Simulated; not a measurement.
# C5H9NO: one molecule under many settings

How do the results and run time of C5H9NO respond when the settings are drawn wide?

Computed with an electronic-structure code, Gaussian basis. Level: the settings change from run to run.

### Step 1. The relaxed structure

The structure was relaxed beforehand with PBE0-D4 in a triple-zeta def2 set.

SMILES `COC(C)(C)C#N`, 16 atoms, charge 0, spin multiplicity 1.

Atoms are counted from 1 here; the program's logs count them from 0.

Bond lengths: C1–O2 1.409 Å, C1–H8 1.089 Å, C1–H9 1.096 Å, C1–H10 1.095 Å, O2–C3 1.410 Å, C3–C4 1.521 Å, C3–C5 1.526 Å, C3–C6 1.482 Å, C4–H11 1.090 Å, C4–H12 1.091 Å, C4–H13 1.090 Å, C5–H14 1.090 Å, C5–H15 1.091 Å, C5–H16 1.092 Å, C6–N7 1.150 Å. Angles: O2–C1–H8 106.3°, O2–C1–H9 111.6°, O2–C1–H10 112.1°, H8–C1–H9 108.8°, H8–C1–H10 108.7°, H9–C1–H10 109.2°, C1–O2–C3 116.4°, O2–C3–C4 105.7°, O2–C3–C5 112.6°, O2–C3–C6 109.6°, C4–C3–C5 111.2°, C4–C3–C6 108.9°, C5–C3–C6 108.8°, C3–C4–H11 110.8°, C3–C4–H12 108.6°, C3–C4–H13 110.1°, H11–C4–H12 109.3°, H11–C4–H13 109.2° and more.

### Step 2. RPBE/STO-3G

Set apart from the defaults: high accuracy, the search for lower states set to off.

Input file in.yaml:

```yaml
crystal:
  periodic: [false, false, false]
  atoms:
    - {symbol: C, position_ang: [-1.733129, 1.064705, 0.256081]}
    - {symbol: O, position_ang: [-1.079891, -0.162666, 0.487054]}
    - {symbol: C, position_ang: [0.286476, -0.219953, 0.143142]}
    - {symbol: C, position_ang: [0.757813, -1.603864, 0.562949]}
    - {symbol: C, position_ang: [0.528422, 0.016816, -1.345299]}
    - {symbol: C, position_ang: [1.037155, 0.797177, 0.916831]}
    - {symbol: N, position_ang: [1.615916, 1.592806, 1.511428]}
    - {symbol: H, position_ang: [-2.724491, 0.970188, 0.697208]}
    - {symbol: H, position_ang: [-1.208886, 1.897884, 0.738574]}
    - {symbol: H, position_ang: [-1.843340, 1.278980, -0.812257]}
    - {symbol: H, position_ang: [1.825412, -1.721776, 0.376100]}
    - {symbol: H, position_ang: [0.206881, -2.349012, -0.012811]}
    - {symbol: H, position_ang: [0.560880, -1.760105, 1.623293]}
    - {symbol: H, position_ang: [0.249338, 1.026443, -1.646675]}
    - {symbol: H, position_ang: [1.583871, -0.124097, -1.581454]}
    - {symbol: H, position_ang: [-0.062407, -0.703536, -1.914171]}
basis:
  gaussian: {orbitals: STO-3G}
hamiltonian: {xc: {name: RPBE}}
accuracy: high
scf: {lower_state_search: off}
output: {forces: true}
```

Launch:

```bash
> dft run in.yaml --threads 2 --pin off --events-out ev --progress --plain --max-ram 22528MiB --backend cpu
```

The log of the run:

```text
Functional definition: RPBE
  name "RPBE"
  cite "Hammer, Hansen & Nørskov, Phys. Rev. B 59, 7413 (1999) doi:10.1103/PhysRevB.59.7413"
  cite "Perdew, Burke & Ernzerhof, Phys. Rev. Lett. 77, 3865 (1996) doi:10.1103/PhysRevLett.77.3865"
  parameter kappa = 0.804
  parameter beta = 0.06672455060314922
  exchange = rpbe_x(kappa = kappa, mu = beta*pi^2/3)
  correlation = pbe_c(beta = beta)
these checks for a lower state are left out or cut short: stability, starts, cluster_reference, orbital_swaps, neighbouring_geometries, increment
1037 factors; integrals over basis functions are off by at most 2.1e-9 eV
mean field evaluation 1: about -8754.0673 eV, gradient 3.3e1 eV
mean field evaluation 2: about -8735.4332 eV, gradient 8.9e1 eV
mean field evaluation 4: about -8756.8183 eV, gradient 2.1e0 eV
mean field evaluation 8: about -8756.6238 eV, gradient 1.2e-1 eV
mean field evaluation 16: about -8756.6239 eV, gradient 5.7e-6 eV
mean field -8756.62385658 eV, -321.7999912766 hartree, gradient 4.5e-8 eV, S^2 0.000000; 0 other end points of the search recorded, 0 dependent functions left out
the calculation of the forces begins
reference -8756.62385946 eV, -321.7999913824 hartree; 27, 27 occupied and 17, 17 virtual orbitals, 1037 factors
Total energy: -8756.62385946 eV, -321.7999913824 hartree
Atom 0 at    -1.733129     1.064705     0.256081 Å, force     0.015286     1.288045    -0.424812 eV/Å
Atom 1 at    -1.079891    -0.162666     0.487054 Å, force    -2.353743    -3.248378     1.686678 eV/Å
Atom 2 at     0.286476    -0.219953     0.143142 Å, force     0.694375     0.888531    -0.370227 eV/Å
Atom 3 at     0.757813    -1.603864     0.562949 Å, force     0.256610    -1.178823     0.251964 eV/Å
Atom 4 at     0.528422     0.016816    -1.345299 Å, force     0.446992     0.086274    -1.334519 eV/Å
Atom 5 at     1.037155     0.797177     0.916831 Å, force    -2.779424    -4.492384    -3.484196 eV/Å
Atom 6 at     1.615916     1.592806     1.511428 Å, force     4.229998     5.966749     4.521210 eV/Å
Atom 7 at    -2.724491     0.970188     0.697208 Å, force    -0.951336    -0.069005     0.395522 eV/Å
Atom 8 at    -1.208886     1.897884     0.738574 Å, force     0.279574     0.994284     0.313688 eV/Å
Atom 9 at    -1.843340     1.278980    -0.812257 Å, force    -0.244516     0.496044    -0.971930 eV/Å
Atom 10 at     1.825412    -1.721776     0.376100 Å, force     0.666533    -0.098818    -0.117571 eV/Å
Atom 11 at     0.206881    -2.349012    -0.012811 Å, force    -0.287986    -0.566503    -0.313919 eV/Å
Atom 12 at     0.560880    -1.760105     1.623293 Å, force    -0.111989    -0.157683     0.700006 eV/Å
Atom 13 at     0.249338     1.026443    -1.646675 Å, force    -0.185921     0.609798    -0.187197 eV/Å
Atom 14 at     1.583871    -0.124097    -1.581454 Å, force     0.650174    -0.117143    -0.225109 eV/Å
Atom 15 at    -0.062407    -0.703536    -1.914171 Å, force    -0.324627    -0.400986    -0.439588 eV/Å
Dipole moment:    -0.234257    -0.280020    -0.414246 e Å
Checks for a lower state left out: stability, starts, cluster_reference, orbital_swaps, neighbouring_geometries, increment
```

Wall time 2.7 s (2 threads of AMD EPYC 7R13, shared host).

Largest force 8.599 eV/Å, dipole 2.65 D.

### Step 3. PBEsol/ANO-RCC-VTZP

This run has atoms shaken by 0.15 Å, D3(BJ) with three-body dispersion, high accuracy, the search for lower states set to light.

Input file in.yaml:

```yaml
crystal:
  periodic: [false, false, false]
  atoms:
    - {symbol: C, position_ang: [-1.620533, 1.167036, 0.180948]}
    - {symbol: O, position_ang: [-1.290105, -0.135873, 0.684058]}
    - {symbol: C, position_ang: [0.099623, -0.496960, -0.102039]}
    - {symbol: C, position_ang: [1.028759, -1.778636, 0.446283]}
    - {symbol: C, position_ang: [0.813533, 0.124760, -1.451779]}
    - {symbol: C, position_ang: [1.244201, 0.569375, 0.785515]}
    - {symbol: N, position_ang: [1.395627, 1.681784, 1.584695]}
    - {symbol: H, position_ang: [-2.620785, 0.943884, 0.610015]}
    - {symbol: H, position_ang: [-1.279277, 2.033879, 0.845547]}
    - {symbol: H, position_ang: [-1.819233, 1.122662, -0.856878]}
    - {symbol: H, position_ang: [1.907465, -1.654221, 0.303705]}
    - {symbol: H, position_ang: [0.023785, -2.381260, -0.022335]}
    - {symbol: H, position_ang: [0.581683, -1.460738, 1.705225]}
    - {symbol: H, position_ang: [0.314835, 1.171272, -1.560695]}
    - {symbol: H, position_ang: [1.582202, 0.103780, -1.630185]}
    - {symbol: H, position_ang: [-0.207876, -0.735406, -1.910629]}
basis:
  gaussian: {orbitals: ANO-RCC-VTZP}
hamiltonian: {xc: {name: PBEsol}, dispersion: d3bjatm}
accuracy: high
scf: {lower_state_search: light}
```

Launch:

```bash
> dft run in.yaml --threads 2 --pin off --events-out ev --progress --plain --max-ram 22528MiB --backend cuda --devices 0, --max-vram 18GiB
```

The log of the run:

```text
Functional definition: PBEsol
  name "PBEsol"
  cite "Perdew et al., Phys. Rev. Lett. 100, 136406 (2008) doi:10.1103/PhysRevLett.100.136406"
  cite "Perdew, Burke & Ernzerhof, Phys. Rev. Lett. 77, 3865 (1996) doi:10.1103/PhysRevLett.77.3865"
  parent pbesol
  exchange = pbesol_x
  correlation = pbesol_c
6582 factors; integrals over basis functions are off by at most 3.1e-9 eV
mean field evaluation 1: about -8795.0072 eV, gradient 9.5e1 eV
mean field evaluation 2: about -8736.1527 eV, gradient 1.7e2 eV
mean field evaluation 4: about -8813.8028 eV, gradient 2.4e1 eV
mean field evaluation 8: about -8815.1170 eV, gradient 1.4e0 eV
mean field evaluation 16: about -8815.1184 eV, gradient 1.2e-3 eV
mean field -8815.11844614 eV, -323.9496277938 hartree, gradient 6.3e-8 eV, S^2 0.000000; 0 other end points of the search recorded, 0 dependent functions left out
reference -8815.11845520 eV, -323.9496281267 hartree; 27, 27 occupied and 309, 309 virtual orbitals, 6582 factors
Total energy: -8815.26668623 eV, -323.9550755167 hartree
Relativity: scalar
```

Wall time 56 s (1 × H100 (card shared with other runs) with 2 threads of AMD EPYC 7R13, shared host); peak host memory 2.2 GiB.

### Step 4. SVWN5/def2-mTZVP

Options: unrestricted orbitals, coordinates scaled by 0.92.

Input file in.yaml:

```yaml
crystal:
  periodic: [false, false, false]
  atoms:
    - {symbol: C, position_ang: [-1.594478, 0.979529, 0.235594]}
    - {symbol: O, position_ang: [-0.993500, -0.149653, 0.448090]}
    - {symbol: C, position_ang: [0.263558, -0.202357, 0.131691]}
    - {symbol: C, position_ang: [0.697188, -1.475555, 0.517913]}
    - {symbol: C, position_ang: [0.486149, 0.015471, -1.237675]}
    - {symbol: C, position_ang: [0.954183, 0.733403, 0.843484]}
    - {symbol: N, position_ang: [1.486643, 1.465382, 1.390514]}
    - {symbol: H, position_ang: [-2.506532, 0.892573, 0.641431]}
    - {symbol: H, position_ang: [-1.112176, 1.746053, 0.679488]}
    - {symbol: H, position_ang: [-1.695873, 1.176661, -0.747276]}
    - {symbol: H, position_ang: [1.679379, -1.584034, 0.346012]}
    - {symbol: H, position_ang: [0.190330, -2.161091, -0.011786]}
    - {symbol: H, position_ang: [0.516010, -1.619296, 1.493430]}
    - {symbol: H, position_ang: [0.229391, 0.944328, -1.514941]}
    - {symbol: H, position_ang: [1.457161, -0.114169, -1.454938]}
    - {symbol: H, position_ang: [-0.057414, -0.647253, -1.761037]}
basis:
  gaussian: {orbitals: def2-mTZVP}
magnetization: {spin_polarized: true, initial_magnetization: 0}
hamiltonian: {xc: {name: SVWN5}}
output: {forces: true}
```

Launch:

```bash
> dft run in.yaml --threads 2 --pin off --events-out ev --progress --plain --max-ram 22528MiB --backend cpu
```

The log of the run:

```text
Functional definition: SVWN5
  name "SVWN5"
  cite "Dirac, Proc. Camb. Phil. Soc. 26, 376 (1930) doi:10.1017/S0305004100016108"
  cite "Slater, Phys. Rev. 81, 385 (1951) doi:10.1103/PhysRev.81.385"
  cite "Vosko, Wilk & Nusair, Can. J. Phys. 58, 1200 (1980) doi:10.1139/p80-159"
  exchange = slater_x
  correlation = vwn5_c
1606 factors; their error is unknown
mean field evaluation 1: about -8766.3493 eV, gradient 7.6e1 eV
mean field evaluation 2: about -8742.9314 eV, gradient 1.0e2 eV
mean field evaluation 4: about -8790.3125 eV, gradient 1.1e1 eV
mean field evaluation 8: about -8790.7345 eV, gradient 6.7e-2 eV
mean field evaluation 16: about -8790.6441 eV, gradient 3.6e-4 eV
mean field -8790.64410544 eV, -323.0502123624 hartree, gradient 2.5e-5 eV, S^2 0.000000; 0 other end points of the search recorded, 0 dependent functions left out
the calculation of the forces begins
reference -8790.64414581 eV, -323.0502138458 hartree; 27, 27 occupied and 138, 138 virtual orbitals, 1606 factors
Total energy: -8790.64414581 eV, -323.0502138458 hartree
Atom 0 at    -1.594478     0.979529     0.235594 Å, force    -0.661225     0.553461    -0.138762 eV/Å
Atom 1 at    -0.993500    -0.149653     0.448090 Å, force    -3.218364    -4.139347     2.182078 eV/Å
Atom 2 at     0.263558    -0.202357     0.131691 Å, force     1.017069    -0.396347    -0.413613 eV/Å
Atom 3 at     0.697188    -1.475555     0.517913 Å, force     0.595173    -0.403889     0.053566 eV/Å
Atom 4 at     0.486149     0.015471    -1.237675 Å, force     0.157035     0.128088    -0.313844 eV/Å
Atom 5 at     0.954183     0.733403     0.843484 Å, force    -5.561901    -8.014794    -5.944217 eV/Å
Atom 6 at     1.486643     1.465382     1.390514 Å, force     8.333590    11.493920     8.611590 eV/Å
Atom 7 at    -2.506532     0.892573     0.641431 Å, force    -3.941727     0.008264     1.600658 eV/Å
Atom 8 at    -1.112176     1.746053     0.679488 Å, force     1.829954     3.372523     1.802253 eV/Å
Atom 9 at    -1.695873     1.176661    -0.747276 Å, force    -0.560376     1.045488    -4.067896 eV/Å
Atom 10 at     1.679379    -1.584034     0.346012 Å, force     4.045633    -0.649914    -0.644943 eV/Å
Atom 11 at     0.190330    -2.161091    -0.011786 Å, force    -2.048005    -2.900202    -2.134298 eV/Å
Atom 12 at     0.516010    -1.619296     1.493430 Å, force    -0.715621    -0.713504     4.032306 eV/Å
Atom 13 at     0.229391     0.944328    -1.514941 Å, force    -1.010616     3.817535    -1.304274 eV/Å
Atom 14 at     1.457161    -0.114169    -1.454938 Å, force     3.945039    -0.493489    -1.065296 eV/Å
Atom 15 at    -0.057414    -0.647253    -1.761037 Å, force    -2.205657    -2.707793    -2.255306 eV/Å
Dipole moment:    -0.291544    -0.358613    -0.501618 e Å
```

Wall time 2.7 s (2 threads of AMD EPYC 7R13, shared host); peak memory 0.3 GiB.

Largest force 16.605 eV/Å, dipole 3.28 D, ⟨S²⟩ 0.000.

### Step 5. PBE-QIDH/STO-3G

Input file in.yaml:

```yaml
crystal:
  periodic: [false, false, false]
  atoms:
    - {symbol: C, position_ang: [-1.733129, 1.064705, 0.256081]}
    - {symbol: O, position_ang: [-1.079891, -0.162666, 0.487054]}
    - {symbol: C, position_ang: [0.286476, -0.219953, 0.143142]}
    - {symbol: C, position_ang: [0.757813, -1.603864, 0.562949]}
    - {symbol: C, position_ang: [0.528422, 0.016816, -1.345299]}
    - {symbol: C, position_ang: [1.037155, 0.797177, 0.916831]}
    - {symbol: N, position_ang: [1.615916, 1.592806, 1.511428]}
    - {symbol: H, position_ang: [-2.724491, 0.970188, 0.697208]}
    - {symbol: H, position_ang: [-1.208886, 1.897884, 0.738574]}
    - {symbol: H, position_ang: [-1.843340, 1.278980, -0.812257]}
    - {symbol: H, position_ang: [1.825412, -1.721776, 0.376100]}
    - {symbol: H, position_ang: [0.206881, -2.349012, -0.012811]}
    - {symbol: H, position_ang: [0.560880, -1.760105, 1.623293]}
    - {symbol: H, position_ang: [0.249338, 1.026443, -1.646675]}
    - {symbol: H, position_ang: [1.583871, -0.124097, -1.581454]}
    - {symbol: H, position_ang: [-0.062407, -0.703536, -1.914171]}
basis:
  gaussian: {orbitals: STO-3G}
hamiltonian: {xc: {name: PBE-QIDH}}
```

Launched as before.

The log of the run:

```text
Functional definition: PBE-QIDH
  name "PBE-QIDH"
  cite "Brémond, Sancho-García, Pérez-Jiménez & Adamo, J. Chem. Phys. 141, 031101 (2014) doi:10.1063/1.4890314"
  cite "Perdew, Burke & Ernzerhof, Phys. Rev. Lett. 77, 3865 (1996) doi:10.1103/PhysRevLett.77.3865"
  parameter a = 3^(-1/3)
  parameter c = 1/3
  exchange = (1 - a)*pbe_x + a*exact_x
  correlation = (1 - c)*pbe_c + c*(mp2_os + mp2_ss)
628 factors; integrals over basis functions are off by at most 3.9e-5 eV
mean field evaluation 1: about -8729.0264 eV, gradient 4.0e1 eV
mean field evaluation 2: about -8729.2366 eV, gradient 4.0e1 eV
mean field evaluation 4: about -8733.6101 eV, gradient 4.4e0 eV
mean field evaluation 8: about -8733.6661 eV, gradient 5.0e-2 eV
mean field evaluation 16: about -8733.6661 eV, gradient 6.2e-6 eV
mean field -8733.66613019 eV, -320.9563103928 hartree, gradient 6.2e-6 eV, S^2 0.000000; 0 other end points of the search recorded, 0 dependent functions left out
7 core orbitals not correlated: weight in the atoms' cores, before any rotation towards them, 1.000 or more for the frozen orbitals, at most 0.000 for the correlated occupied ones
reference -8733.66613832 eV, -320.9563106917 hartree; 20, 20 occupied and 17, 17 virtual orbitals, 628 factors
second order -12.29792869 eV of doubles, -0.00000000 eV of singles
Total energy: -8737.76544788 eV, -321.1069575395 hartree
```

Wall time 1.4 s (2 threads of AMD EPYC 7R13, shared host).

### Step 6. PBE0/def2-TZVPP

Options: charge -1, multiplicity 2, atoms shaken by 0.15 Å, density fitting with def2-universal-jkfit, D3(BJ) dispersion, relativity set to scalar.

Input file in.yaml:

```yaml
crystal:
  periodic: [false, false, false]
  atoms:
    - {symbol: C, position_ang: [-1.613770, 0.920381, 0.168560]}
    - {symbol: O, position_ang: [-1.123086, -0.173062, 0.858660]}
    - {symbol: C, position_ang: [0.238152, -0.134347, 0.129700]}
    - {symbol: C, position_ang: [0.625232, -1.722271, 0.700216]}
    - {symbol: C, position_ang: [0.541907, 0.109521, -1.391012]}
    - {symbol: C, position_ang: [1.119768, 0.915439, 0.968632]}
    - {symbol: N, position_ang: [1.790753, 1.328956, 1.483904]}
    - {symbol: H, position_ang: [-2.706177, 0.942872, 0.713055]}
    - {symbol: H, position_ang: [-1.272754, 1.840631, 0.660636]}
    - {symbol: H, position_ang: [-2.014697, 1.280341, -1.029207]}
    - {symbol: H, position_ang: [2.248104, -1.832469, 0.316010]}
    - {symbol: H, position_ang: [0.235865, -2.197701, 0.055566]}
    - {symbol: H, position_ang: [0.525260, -1.991969, 1.539495]}
    - {symbol: H, position_ang: [0.141152, 1.081791, -1.836331]}
    - {symbol: H, position_ang: [1.504393, 0.049291, -1.495549]}
    - {symbol: H, position_ang: [-0.036519, -0.709830, -1.941126]}
basis:
  gaussian: {orbitals: def2-TZVPP, fitting: {mean_field: def2-universal-jkfit}}
total_charge: -1
magnetization: {spin_polarized: true, initial_magnetization: 1}
hamiltonian: {xc: {name: PBE0}, dispersion: d3bj, pseudopotentials: {relativity: scalar}}
output: {forces: true}
```

Launch:

```bash
> dft run in.yaml --threads 2 --pin off --events-out ev --progress --plain --max-ram 22528MiB --backend cuda --devices 0, --max-vram 18GiB
```

The log of the run:

```text
Functional definition: PBE0
  name "PBE0"
  cite "Adamo & Barone, J. Chem. Phys. 110, 6158 (1999) doi:10.1063/1.478522"
  cite "Perdew, Burke & Ernzerhof, Phys. Rev. Lett. 77, 3865 (1996) doi:10.1103/PhysRevLett.77.3865"
  parent pbe
  parameter a = 0.25
  parameter kappa = 0.804
  parameter beta = 0.06672455060314922
  exchange = (1 - a)*pbe_x(kappa = kappa, mu = beta*pi^2/3) + a*exact_x
  correlation = pbe_c(beta = beta)
691 factors; integrals over basis functions are off by at most 1.2e0 eV
mean field evaluation 1: about -8836.7943 eV, gradient 5.9e1 eV
mean field evaluation 2: about -8817.2144 eV, gradient 8.1e1 eV
mean field evaluation 4: about -8850.3927 eV, gradient 1.2e1 eV
mean field evaluation 8: about -8851.2013 eV, gradient 4.1e-1 eV
mean field evaluation 16: about -8851.1972 eV, gradient 4.3e-3 eV
mean field evaluation 32: about -8851.1059 eV, gradient 3.1e0 eV
mean field -8851.19716086 eV, -325.2754961047 hartree, gradient 2.4e-5 eV, S^2 0.754278; 3 other end points of the search recorded, 0 dependent functions left out
the calculation of the forces begins
reference -8851.19719779 eV, -325.2754974619 hartree; 28, 27 occupied and 315, 316 virtual orbitals, 691 factors
Total energy: -8851.53394070 eV, -325.2878725355 hartree
Relativity: scalar
Atom 0 at    -1.613770     0.920381     0.168560 Å, force    -7.240741     3.487019     1.358023 eV/Å
Atom 1 at    -1.123086    -0.173062     0.858660 Å, force     2.822982     0.411887    -4.105893 eV/Å
Atom 2 at     0.238152    -0.134347     0.129700 Å, force     2.717292    -2.416225     4.858498 eV/Å
Atom 3 at     0.625232    -1.722271     0.700216 Å, force     8.287920    12.329749    -6.511956 eV/Å
Atom 4 at     0.541907     0.109521    -1.391012 Å, force    -8.399170    -0.297156     1.144552 eV/Å
Atom 5 at     1.119768     0.915439     0.968632 Å, force   -38.498678   -25.807038   -30.108297 eV/Å
Atom 6 at     1.790753     1.328956     1.483904 Å, force    37.153362    23.733058    28.710394 eV/Å
Atom 7 at    -2.706177     0.942872     0.713055 Å, force     1.433169     0.249871    -1.534466 eV/Å
Atom 8 at    -1.272754     1.840631     0.660636 Å, force     0.658643     0.368094    -0.684302 eV/Å
Atom 9 at    -2.014697     1.280341    -1.029207 Å, force     1.565565    -1.627099     2.388197 eV/Å
Atom 10 at     2.248104    -1.832469     0.316010 Å, force    -1.620265     0.107212     0.418075 eV/Å
Atom 11 at     0.235865    -2.197701     0.055566 Å, force    -5.074932    -6.969859    -8.575116 eV/Å
Atom 12 at     0.525260    -1.991969     1.539495 Å, force    -1.221914    -2.780467    11.943604 eV/Å
Atom 13 at     0.141152     1.081791    -1.836331 Å, force     0.504613    -1.050392     0.908907 eV/Å
Atom 14 at     1.504393     0.049291    -1.495549 Å, force     5.819339    -0.646018    -0.687962 eV/Å
Atom 15 at    -0.036519    -0.709830    -1.941126 Å, force     1.092816     0.907363     0.477744 eV/Å
Dipole moment:    -0.778839     0.380275    -0.463508 e Å
```

Wall time 5 s (1 × H100 (card shared with other runs) with 2 threads of AMD EPYC 7R13, shared host); peak host memory 0.93 GiB.

Largest force 55.269 eV/Å, ⟨S²⟩ 0.754.

### Step 7. B3LYP/cc-pVTZ

Set apart from the defaults: atoms shaken by 0.15 Å.

Input file in.yaml:

```yaml
crystal:
  periodic: [false, false, false]
  atoms:
    - {symbol: C, position_ang: [-1.803322, 0.961494, 0.165675]}
    - {symbol: O, position_ang: [-1.267072, -0.188166, 0.686941]}
    - {symbol: C, position_ang: [0.286118, -0.669517, -0.046110]}
    - {symbol: C, position_ang: [0.754685, -1.542946, 0.642855]}
    - {symbol: C, position_ang: [0.431019, 0.281307, -1.204911]}
    - {symbol: C, position_ang: [0.858839, 1.033543, 0.965925]}
    - {symbol: N, position_ang: [1.830985, 1.570461, 1.817708]}
    - {symbol: H, position_ang: [-2.783300, 0.807236, 0.808216]}
    - {symbol: H, position_ang: [-1.245549, 1.897893, 0.827829]}
    - {symbol: H, position_ang: [-1.997311, 1.566491, -0.923980]}
    - {symbol: H, position_ang: [1.676269, -1.885116, 0.147996]}
    - {symbol: H, position_ang: [0.285473, -2.343386, -0.067740]}
    - {symbol: H, position_ang: [0.510491, -1.664830, 1.399308]}
    - {symbol: H, position_ang: [0.378212, 1.278928, -1.813578]}
    - {symbol: H, position_ang: [1.673431, -0.233661, -1.542458]}
    - {symbol: H, position_ang: [-0.222312, -0.697030, -1.659111]}
basis:
  gaussian: {orbitals: cc-pVTZ}
hamiltonian: {xc: {name: B3LYP}}
```

Same command.

The log of the run:

```text
Functional definition: B3LYP
  name "B3LYP"
  cite "Stephens, Devlin, Chabalowski & Frisch, J. Phys. Chem. 98, 11623 (1994) doi:10.1021/j100096a001"
  cite "Becke, Phys. Rev. A 38, 3098 (1988) doi:10.1103/PhysRevA.38.3098"
  cite "Lee, Yang & Parr, Phys. Rev. B 37, 785 (1988) doi:10.1103/PhysRevB.37.785"
  cite "Vosko, Wilk & Nusair, Can. J. Phys. 58, 1200 (1980) doi:10.1139/p80-159"
  parameter a0 = 0.2
  parameter ax = 0.72
  parameter ac = 0.81
  exchange = (1 - a0 - ax)*slater_x + ax*b88_x + a0*exact_x
  correlation = (1 - ac)*vwn_rpa_c + ac*lyp_c
1702 factors; their error is unknown
mean field evaluation 1: about -8839.9735 eV, gradient 8.3e1 eV
mean field evaluation 2: about -8785.2437 eV, gradient 1.6e2 eV
mean field evaluation 4: about -8854.1365 eV, gradient 1.8e1 eV
mean field evaluation 8: about -8854.9552 eV, gradient 1.1e0 eV
mean field evaluation 16: about -8854.9375 eV, gradient 1.2e-2 eV
mean field -8854.93748724 eV, -325.4129505638 hartree, gradient 3.3e-5 eV, S^2 0.000000; 0 other end points of the search recorded, 0 dependent functions left out
reference -8854.93779851 eV, -325.4129620030 hartree; 27, 27 occupied and 309, 309 virtual orbitals, 1702 factors
Total energy: -8854.93779851 eV, -325.4129620030 hartree
```

Run time: 1.9 s. Hardware: 1 × H100 (card shared with other runs) with 2 threads of AMD EPYC 7R13, shared host; peak host memory 0.87 GiB.

[end of part 1 of 2]
